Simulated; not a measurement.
# SnO2: S on a O site

What does S on a O site do to the electrons of SnO2 (P4_2/mnm host)? The defect is relaxed in a supercell and its densities are compared with the perfect crystal's.

Method: DFT PBE, scalar-relativistic, plane waves, PAW.

## Step 1: The structure to begin with

Symmetry: P4_2/mnm, No. 136, tetragonal system. The conventional cell has a = 4.738 Å, b = 4.738 Å, c = 3.186 Å, α = 90.00°, β = 90.00°, γ = 90.00°. Around Sn (site symmetry mmm) lie 6 O at 2.05 to 2.06 Å. O (site symmetry m2m) is surrounded by 3 Sn at 2.05 to 2.06 Å.

Coordinates:

```
CELL_PARAMETERS angstrom
-4.73800 -4.73800 3.18650
-4.73800 4.73800 3.18650
-9.47600 0.00000 -6.37300
ATOMIC_POSITIONS crystal
Sn 0.00000 0.00000 0.00000
Sn 0.25000 0.25000 0.75000
Sn 0.50000 0.50000 0.00000
Sn 0.50000 0.50000 0.50000
Sn 0.75000 0.75000 0.25000
Sn 0.75000 0.75000 0.75000
Sn 0.00000 0.00000 0.50000
Sn 0.25000 0.25000 0.25000
Sn 0.75000 0.25000 0.75000
Sn 0.00000 0.50000 0.50000
Sn 0.25000 0.75000 0.75000
Sn 0.25000 0.75000 0.25000
Sn 0.50000 0.00000 0.00000
Sn 0.50000 0.00000 0.50000
Sn 0.75000 0.25000 0.25000
Sn 0.00000 0.50000 0.00000
O 0.76967 0.07677 0.92322
O 0.01968 0.32677 0.67322
O 0.26967 0.57678 0.92322
O 0.26967 0.57678 0.42322
O 0.51967 0.82678 0.17322
O 0.51967 0.82678 0.67322
O 0.76967 0.07677 0.42322
O 0.01968 0.32678 0.17322
O 0.67322 0.48033 0.82678
O 0.92322 0.73033 0.57678
O 0.17322 0.98033 0.82678
O 0.17322 0.98033 0.32678
O 0.42323 0.23033 0.07678
O 0.42323 0.23033 0.57678
O 0.67322 0.48033 0.32678
O 0.92322 0.73033 0.07678
O 0.48033 0.17322 0.82678
O 0.73033 0.42323 0.57678
O 0.98033 0.67322 0.82678
O 0.98033 0.67322 0.32678
O 0.23033 0.92322 0.07678
O 0.23033 0.92322 0.57678
O 0.48033 0.17322 0.32678
O 0.73033 0.42322 0.07678
O 0.82678 0.01968 0.67322
O 0.07677 0.26967 0.42322
O 0.32677 0.51967 0.67322
O 0.32677 0.51967 0.17322
O 0.57678 0.76967 0.92322
O 0.57678 0.76967 0.42322
O 0.82678 0.01968 0.17322
O 0.07677 0.26967 0.92322
```

The runs take a perfect supercell of 48 atoms; the defect goes to fractional position (0.770, 0.077, 0.923).

## Step 2: The perfect supercell

Input file input.yaml:

```yaml
crystal:
  lattice:
    - [-4.738, -4.738, 3.1865]
    - [-4.738, 4.738, 3.1865]
    - [-9.476, 0.0, -6.373]
  atoms:
    - { symbol: Sn, position: [0.0, 0.0, 0.0] }
    - { symbol: Sn, position: [0.25, 0.25, 0.75] }
    - { symbol: Sn, position: [0.5, 0.5, 0.0] }
    - { symbol: Sn, position: [0.5, 0.5, 0.5] }
    - { symbol: Sn, position: [0.75, 0.75, 0.25] }
    - { symbol: Sn, position: [0.75, 0.75, 0.75] }
    - { symbol: Sn, position: [0.0, 0.0, 0.5] }
    - { symbol: Sn, position: [0.25, 0.25, 0.25] }
    - { symbol: Sn, position: [0.75, 0.25, 0.75] }
    - { symbol: Sn, position: [0.0, 0.5, 0.5] }
    - { symbol: Sn, position: [0.25, 0.75, 0.75] }
    - { symbol: Sn, position: [0.25, 0.75, 0.25] }
    - { symbol: Sn, position: [0.5, 0.0, 0.0] }
    - { symbol: Sn, position: [0.5, 0.0, 0.5] }
    - { symbol: Sn, position: [0.75, 0.25, 0.25] }
    - { symbol: Sn, position: [0.0, 0.5, 0.0] }
    - { symbol: O, position: [0.769675, 0.076775, 0.923225] }
    - { symbol: O, position: [0.019675, 0.326775, 0.673225] }
    - { symbol: O, position: [0.269675, 0.576775, 0.923225] }
    - { symbol: O, position: [0.269675, 0.576775, 0.423225] }
    - { symbol: O, position: [0.519675, 0.826775, 0.173225] }
    - { symbol: O, position: [0.519675, 0.826775, 0.673225] }
    - { symbol: O, position: [0.769675, 0.076775, 0.423225] }
    - { symbol: O, position: [0.019675, 0.326775, 0.173225] }
    - { symbol: O, position: [0.673225, 0.480325, 0.826775] }
    - { symbol: O, position: [0.923225, 0.730325, 0.576775] }
    - { symbol: O, position: [0.173225, 0.980325, 0.826775] }
    - { symbol: O, position: [0.173225, 0.980325, 0.326775] }
    - { symbol: O, position: [0.423225, 0.230325, 0.076775] }
    - { symbol: O, position: [0.423225, 0.230325, 0.576775] }
    - { symbol: O, position: [0.673225, 0.480325, 0.326775] }
    - { symbol: O, position: [0.923225, 0.730325, 0.076775] }
    - { symbol: O, position: [0.480325, 0.173225, 0.826775] }
    - { symbol: O, position: [0.730325, 0.423225, 0.576775] }
    - { symbol: O, position: [0.980325, 0.673225, 0.826775] }
    - { symbol: O, position: [0.980325, 0.673225, 0.326775] }
    - { symbol: O, position: [0.230325, 0.923225, 0.076775] }
    - { symbol: O, position: [0.230325, 0.923225, 0.576775] }
    - { symbol: O, position: [0.480325, 0.173225, 0.326775] }
    - { symbol: O, position: [0.730325, 0.423225, 0.076775] }
    - { symbol: O, position: [0.826775, 0.019675, 0.673225] }
    - { symbol: O, position: [0.076775, 0.269675, 0.423225] }
    - { symbol: O, position: [0.326775, 0.519675, 0.673225] }
    - { symbol: O, position: [0.326775, 0.519675, 0.173225] }
    - { symbol: O, position: [0.576775, 0.769675, 0.923225] }
    - { symbol: O, position: [0.576775, 0.769675, 0.423225] }
    - { symbol: O, position: [0.826775, 0.019675, 0.173225] }
    - { symbol: O, position: [0.076775, 0.269675, 0.923225] }
basis:
  ecutwfc: 420
  fft_grid_basis: typed
kpoints:
  mp_grid: { grid: [2, 2, 1] }
hamiltonian:
  xc: pbe
  pseudopotentials: { kind: paw }
scf:
  occupations: { method: gaussian, width: 0.05 }
output:
  forces: true
  stress: false
  eigenvalues: true
  bader: false
  write_density: true
  volumetric_format: npy
```

On the command line:

```bash
$ dft run input.yaml --threads 4 --pin off --max-ram 10240MiB --backend cpu --events-out ev --progress --plain --runs-dir out
```

Output, cut to the lines that bear on the results:

```text
Warning: RAYON_NUM_THREADS=4 ignored (pool sized by the plan → 4); use --threads N
[...]
Pseudopotentials: kind: paw
Pseudopotential: Sn, paw, valence charge 14, recommended cutoff 420 eV (normal), Sn.paw
Pseudopotential: O, paw, valence charge 6, recommended cutoff 420 eV (normal), O.paw
Functional definition: PBE
[...]
Crystal: 48 atoms, lattice volume = 572.261 Å³
Basis set: ecut = 420 eV, 11203 PW (Γ), exchange–correlation on 100×100×160 points (8 copies of the dense FFT grid, shifted against one another)
Bands: 256, of which v1, the nominal top of the filled ones, is band 208 counted from 1 (207 counted from 0)
Symmetry: 32 space group operations
[...]
SCF iter   7: F=-114542.571076 eV  HF=-114542.571076 eV  |F-HF|=1.83e-9  |Δ(HF+E_count)|=   1.86e-8  Δρ=8.59e-7  dr2=3.95e-9  ethr=2.40e-11  ⟨swp⟩=11.0  Hψ=3004  notcnv=0
[...]
SCF converged after 7 iterations
Free energy (F): -114542.571076 eV
[...]
E sigma→0 (E₀):  -114542.571076 eV
Fermi energy:    10.170742 eV
[...]
--- Forces (eV/Å), atoms counted from 1 ---
  atom   1  Sn     0.00000000    -0.00000000    -0.00000000
  atom   2  Sn     0.00000000    -0.00000000     0.00000000
  atom   3  Sn     0.00000000    -0.00000000    -0.00000000
  atom   4  Sn     0.00000000    -0.00000000    -0.00000000
  atom   5  Sn     0.00000000     0.00000000    -0.00000000
  atom   6  Sn     0.00000000     0.00000000    -0.00000000
  atom   7  Sn     0.00000000     0.00000000    -0.00000000
  atom   8  Sn     0.00000000     0.00000000    -0.00000000
[...]
--- Band table (eV) ---
[...]
```

Run time: 7 s. Hardware: 4 threads of Arm Neoverse V2, shared host; peak memory 2.1 GiB.

## Step 3: Relaxing the defect cell

Atoms within 3.2 Å of the site are nudged at random by about 0.03 Å, and the nearest get small starting moments, so that symmetry and spin can break.

Input file input.yaml:

```yaml
crystal:
  lattice:
    - [-4.738, -4.738, 3.1865]
    - [-4.738, 4.738, 3.1865]
    - [-9.476, 0.0, -6.373]
  atoms:
    - { symbol: Sn, position: [9.9884e-05, -0.0044469493, 0.0050982854], spin: 0.5 }
    - { symbol: Sn, position: [0.25, 0.25, 0.75] }
    - { symbol: Sn, position: [0.5, 0.5, 0.0] }
    - { symbol: Sn, position: [0.5, 0.5, 0.5] }
    - { symbol: Sn, position: [0.75, 0.75, 0.25] }
    - { symbol: Sn, position: [0.75, 0.75, 0.75] }
    - { symbol: Sn, position: [0.0, 0.0, 0.5] }
    - { symbol: Sn, position: [0.25, 0.25, 0.25] }
    - { symbol: Sn, position: [0.7487508494, 0.2492290912, 0.7515075174], spin: 0.5 }
    - { symbol: Sn, position: [0.0, 0.5, 0.5] }
    - { symbol: Sn, position: [0.25, 0.75, 0.75] }
    - { symbol: Sn, position: [0.25, 0.75, 0.25] }
    - { symbol: Sn, position: [0.4949043652, 0.0023366034, 0.0008674391], spin: 0.5 }
    - { symbol: Sn, position: [0.5, 0.0, 0.5] }
    - { symbol: Sn, position: [0.75, 0.25, 0.25] }
    - { symbol: Sn, position: [0.0, 0.5, 0.0] }
    - { symbol: S, position: [0.7683407093, 0.0769858443, 0.9203675795], spin: 0.5 }
    - { symbol: O, position: [0.0126602557, 0.3294063101, 0.6768957866] }
    - { symbol: O, position: [0.269675, 0.576775, 0.923225] }
    - { symbol: O, position: [0.269675, 0.576775, 0.423225] }
    - { symbol: O, position: [0.5281531128, 0.8256857684, 0.1717414875] }
    - { symbol: O, position: [0.519675, 0.826775, 0.673225] }
    - { symbol: O, position: [0.769675, 0.076775, 0.423225] }
    - { symbol: O, position: [0.019675, 0.326775, 0.173225] }
    - { symbol: O, position: [0.6736654485, 0.4821309515, 0.8254032804] }
    - { symbol: O, position: [0.923225, 0.730325, 0.576775] }
    - { symbol: O, position: [0.1821197919, 0.9798909362, 0.8256588905] }
    - { symbol: O, position: [0.173225, 0.980325, 0.326775] }
    - { symbol: O, position: [0.4249172825, 0.2287282049, 0.0717277984] }
    - { symbol: O, position: [0.423225, 0.230325, 0.576775] }
    - { symbol: O, position: [0.673225, 0.480325, 0.326775] }
    - { symbol: O, position: [0.9229432864, 0.7294186684, 0.0782774006] }
    - { symbol: O, position: [0.475072979, 0.1755555187, 0.8298095113] }
    - { symbol: O, position: [0.730325, 0.423225, 0.576775] }
    - { symbol: O, position: [0.980325, 0.673225, 0.826775] }
    - { symbol: O, position: [0.980325, 0.673225, 0.326775] }
    - { symbol: O, position: [0.230325, 0.923225, 0.076775] }
    - { symbol: O, position: [0.230325, 0.923225, 0.576775] }
    - { symbol: O, position: [0.480325, 0.173225, 0.326775] }
    - { symbol: O, position: [0.730325, 0.423225, 0.076775] }
    - { symbol: O, position: [0.8280092872, 0.0195918306, 0.6678523859] }
    - { symbol: O, position: [0.076775, 0.269675, 0.423225] }
    - { symbol: O, position: [0.326775, 0.519675, 0.673225] }
    - { symbol: O, position: [0.326775, 0.519675, 0.173225] }
    - { symbol: O, position: [0.5766647783, 0.7646137811, 0.9230113429] }
    - { symbol: O, position: [0.576775, 0.769675, 0.423225] }
    - { symbol: O, position: [0.8245118055, 0.0185737284, 0.1732839849] }
    - { symbol: O, position: [0.0771251155, 0.2730065466, 0.9234791711] }
magnetization:
  spin_polarized: true
basis:
  ecutwfc: 420
  fft_grid_basis: typed
kpoints:
  mp_grid: { grid: [2, 2, 1] }
hamiltonian:
  xc: pbe
  pseudopotentials: { kind: paw }
scf:
  occupations: { method: gaussian, width: 0.05 }
output:
  forces: true
  stress: false
  eigenvalues: false
  bader: false
  write_density: false
  volumetric_format: npy
  populations: true
relax:
  adjacent_minimum: "off"
  max_steps: 30
  f_tol: 0.05
```

On the command line:

```bash
$ dft run input.yaml --threads 4 --pin off --max-ram 10240MiB --backend cpu --events-out ev --progress --plain --runs-dir out
```

Output:

```text
settings of this run that can trade accuracy for cost: output.eigenvalues: false. Do not mix this run's numbers with those of runs without the same settings; the input reference describes each key
Warning: RAYON_NUM_THREADS=4 ignored (pool sized by the plan → 4); use --threads N
Engine: dft, aarch64-unknown-linux-gnu
[... 2 set-up lines as earlier in the session ...]
Pseudopotential: S, paw, valence charge 6, recommended cutoff 420 eV (normal), S.paw
[... 2 set-up lines as earlier in the session ...]
  parameter kappa = 0.804
  parameter beta = 0.06672455060314922
  exchange = pbe_x(kappa = kappa, mu = beta*pi^2/3)
  correlation = pbe_c(beta = beta)
Crystal: 48 atoms, lattice volume = 572.261 Å³
Basis set: ecut = 420 eV, 11203 PW (Γ), exchange–correlation on 100×100×160 points (8 copies of the dense FFT grid, shifted against one another)
Bands: 257, of which v1, the nominal top of the filled ones, is band 208 counted from 1 (207 counted from 0)
Symmetry: 1 space group operations
Space group: P1 (ITA 1), of the structure as read, at distance tolerance 8.3e-5 Å
Magnetic group: BNS 1.1 (UNI 1), of the structure as read, at distance tolerance 8.3e-5 Å
k-points: 4
Non-local potential: Sn, projectors of the file, l = 0: 2, l = 1: 2, l = 2: 2, l = 3: 2
Non-local potential: S, projectors of the file, l = 0: 2, l = 1: 2, l = 2: 2
Non-local potential: O, projectors of the file, l = 0: 2, l = 1: 2, l = 2: 1
PAW form: soft (Blöchl's): semilocal exchange-correlation on the pseudo side does not see the compensation charge
PAW one-centre angular grid: Sn, 590 points (default); XC on 64 Gauss nodes
PAW one-centre angular grid: S, 110 points (default); XC on 64 Gauss nodes
PAW one-centre angular grid: O, 110 points (default); XC on 64 Gauss nodes
Initial density: superposition of atomic densities (chi_scale 0.1, normalization cell, long waves kept (reshape's long-wave potential 0.23 eV rms))
Starting moments: Σ|m| = 2 μB on 4 of 48 sites
Initial wavefunctions: pseudopotential atomic-orbital guess
Functional: x = pbe(κ = 0.804, μ = 0.2195149727645171), c = pbe(β = 0.06672455060314922)
SCF iter   1: F=—  HF=-114880.875028 eV  |F-HF|=—  |Δ(HF+E_count)|=         —  Δρ=4.85e-2 (↑4.39e-2 ↓4.85e-2)  dr2=3.50e1  dr2_m=5.61e-1  M=0.000 μB ∫|m|=0.154 μB  β_m=0.30  ethr=3.10e-3  ⟨swp⟩=6.0  Hψ=8809  notcnv=0  defer=151
preconditioner: auto → Resta (q_TF=auto, 2.587 Å⁻¹)  ε∞=3.5  [insulator: Δε(μ)=1.906 eV  Ē_g=20.139 eV  σ=0.050 eV  W_gap=1.00  n_scr=166 (ndim 8)  ℏωp=31.7 eV  f_vac=0.000  D(μ)=0.00/eV (n_scr^D=0)  ε∞_Penn≈3.5]
spin=Collinear: Resta preconditioning applied to the charge; magnetization (m = ρ↑ − ρ↓) channel mixes plain (no charge-response kernel on spin).
SCF iter   2: F=—  HF=-114874.548639 eV  |F-HF|=—  |Δ(HF+E_count)|=    6.33e0  Δρ=3.11e-2 (↑2.76e-2 ↓3.11e-2)  dr2=1.25e1  dr2_m=2.77e-1  M=0.000 μB ∫|m|=0.124 μB  β_m=0.30  ethr=3.10e-3  ⟨swp⟩=3.1  Hψ=3736  notcnv=0  defer=346
SCF iter   3: F=—  HF=-114871.876755 eV  |F-HF|=—  |Δ(HF+E_count)|=    2.67e0  Δρ=1.45e-2 (↑1.27e-2 ↓1.45e-2)  dr2=1.73e0  dr2_m=1.37e-1  M=0.000 μB ∫|m|=0.095 μB  β_m=0.30  ethr=3.00e-3  ⟨swp⟩=2.6  Hψ=2542  notcnv=0  defer=346
SCF iter   4: F=—  HF=-114871.653161 eV  |F-HF|=—  |Δ(HF+E_count)|=   2.24e-1  Δρ=4.75e-3 (↑4.75e-3 ↓4.15e-3)  dr2=9.80e-2  dr2_m=6.83e-2  M=0.000 μB ∫|m|=0.069 μB  β_m=0.30  ethr=4.15e-4  ⟨swp⟩=2.9  Hψ=4057  notcnv=0  defer=350
SCF iter   5: F=—  HF=-114871.681355 eV  |F-HF|=—  |Δ(HF+E_count)|=   2.82e-2  Δρ=3.26e-3 (↑3.26e-3 ↓2.77e-3)  dr2=4.41e-2  dr2_m=3.40e-2  M=0.000 μB ∫|m|=0.054 μB  β_m=0.30  ethr=2.36e-5  ⟨swp⟩=1.5  Hψ=1713  notcnv=0  defer=350
SCF iter   6: F=—  HF=-114871.716671 eV  |F-HF|=—  |Δ(HF+E_count)|=   3.53e-2  Δρ=1.88e-3 (↑1.87e-3 ↓1.88e-3)  dr2=3.79e-3  dr2_m=1.70e-2  M=0.000 μB ∫|m|=0.040 μB  β_m=0.30  ethr=1.06e-5  ⟨swp⟩=2.0  Hψ=3410  notcnv=0  defer=350
Mixer restart at iter 6: flushing history
[... 111 lines left out ...]
    - { symbol: O, position: [0.271621508940233, 0.5641454342787424, 0.9207480203238261] }
    - { symbol: O, position: [0.27466035713229303, 0.5606078480748781, 0.42305470832259806] }
    - { symbol: O, position: [0.5286347721289409, 0.8118416249836866, 0.17058921190080403] }
    - { symbol: O, position: [0.5246113781633441, 0.8101317246508217, 0.6663171921565537] }
    - { symbol: O, position: [0.7731589437631275, 0.0649135556444879, 0.41669895920632655] }
    - { symbol: O, position: [0.02401732960336293, 0.31128263562950076, 0.16983148870409698] }
    - { symbol: O, position: [0.6816733040464452, 0.47868772029814644, 0.8287248038189186] }
    - { symbol: O, position: [0.9340593032263604, 0.7268179775396109, 0.5802047101763387] }
    - { symbol: O, position: [0.2041139010447679, 0.9715779058477974, 0.8353207204191919] }
    - { symbol: O, position: [0.18796496093434478, 0.9744542706134162, 0.3324542047139894] }
    - { symbol: O, position: [0.4356504897815742, 0.22624668667423928, 0.08142149727742924] }
    - { symbol: O, position: [0.433604122096805, 0.22746415521220448, 0.5805205457327202] }
    - { symbol: O, position: [0.6826449777128919, 0.477586146486051, 0.3301623236187663] }
    - { symbol: O, position: [0.9499070226220448, 0.7193433091606853, 0.08795647355649516] }
    - { symbol: O, position: [0.46599053580060906, 0.19433724867284402, 0.8318344760590664] }
    - { symbol: O, position: [0.72466708647343, 0.44730568960781053, 0.5730329996047189] }
    - { symbol: O, position: [0.9791347036361954, 0.669004786508976, 0.82455926006741] }
    - { symbol: O, position: [0.979127896011577, 0.6879165010710673, 0.33121593872908867] }
    - { symbol: O, position: [0.23032399943897833, 0.9366197970760012, 0.09331421970016521] }
    - { symbol: O, position: [0.22030364832379518, 0.9396401824788694, 0.5831445764635979] }
    - { symbol: O, position: [0.47312256363103017, 0.18700025789185576, 0.33049151329046605] }
    - { symbol: O, position: [0.724935331480862, 0.43752186435934487, 0.0789712027281223] }
    - { symbol: O, position: [0.7954009523121468, 0.034940055237878964, 0.657065031415182] }
    - { symbol: O, position: [0.062416617097214105, 0.27673276247496237, 0.4195147376953602] }
    - { symbol: O, position: [0.31664675619410093, 0.5247827428468722, 0.67027096119251] }
    - { symbol: O, position: [0.31655711802312714, 0.5245479142740068, 0.17156473960694324] }
    - { symbol: O, position: [0.5456432195929407, 0.7743697627746503, 0.9176884834220018] }
    - { symbol: O, position: [0.560665519600518, 0.7774655470507559, 0.4183635666437791] }
    - { symbol: O, position: [0.8136452393264004, 0.02599691224356171, 0.17198623952082948] }
    - { symbol: O, position: [0.06884531712226843, 0.2747555374771448, 0.9232532560795788] }
--- Löwdin populations: 48 sites ---
  site symbol       q [e]    m [muB]
     0     Sn     12.3759     0.0000
     1     Sn     12.2614     0.0000
     2     Sn     12.2539     0.0000
     3     Sn     12.2415     0.0000
     4     Sn     12.2532    -0.0000
     5     Sn     12.2833     0.0000
     6     Sn     12.2570     0.0000
     7     Sn     12.2535     0.0000
     8     Sn     12.3826     0.0000
     9     Sn     12.2398     0.0000
    10     Sn     12.2634     0.0000
    11     Sn     12.2368     0.0000
    12     Sn     12.3918     0.0000
    13     Sn     12.2531     0.0000
    14     Sn     12.2510     0.0000
    15     Sn     12.2603     0.0000
    16      S      6.2463     0.0000
    17      O      6.8136    -0.0000
    18      O      6.8093    -0.0000
    19      O      6.8081    -0.0000
    20      O      6.8145    -0.0000
    21      O      6.8049    -0.0000
    22      O      6.8116    -0.0000
    23      O      6.8123    -0.0000
    24      O      6.8121    -0.0000
    25      O      6.8116    -0.0000
    26      O      6.8148     0.0000
    27      O      6.8101    -0.0000
    28      O      6.8098     0.0000
    29      O      6.8094    -0.0000
    30      O      6.8121    -0.0000
    31      O      6.8177     0.0000
    32      O      6.8081     0.0000
    33      O      6.8027    -0.0000
    34      O      6.8045    -0.0000
    35      O      6.8119     0.0000
    36      O      6.8016    -0.0000
    37      O      6.8097    -0.0000
    38      O      6.8090    -0.0000
    39      O      6.8084    -0.0000
    40      O      6.8126    -0.0000
    41      O      6.8121    -0.0000
    42      O      6.8102     0.0000
    43      O      6.8118    -0.0000
    44      O      6.8124    -0.0000
    45      O      6.8100     0.0000
    46      O      6.8118     0.0000
    47      O      6.8109    -0.0000
  spilling = 0.005230 (of n_electrons = 416.000000)
settings of this run that can trade accuracy for cost: output.eigenvalues: false. Do not mix this run's numbers with those of runs without the same settings; the input reference describes each key
```

Run time: 2.7 min. Hardware: 4 threads of Arm Neoverse V2, shared host; peak memory 3 GiB.

```
step  energy from step 1 (eV)  largest force component (eV/Å)
   1                    0.000                           8.286
   2                   -2.426                           1.045
   3                   -2.843                           0.393
   4                   -2.957                           0.356
   5                   -3.033                           0.355
   6                   -3.108                           0.140
   7                   -3.117                           0.268
   8                   -3.127                           0.011
   9                   -3.127                           0.011
```

[end of part 1 of 3]
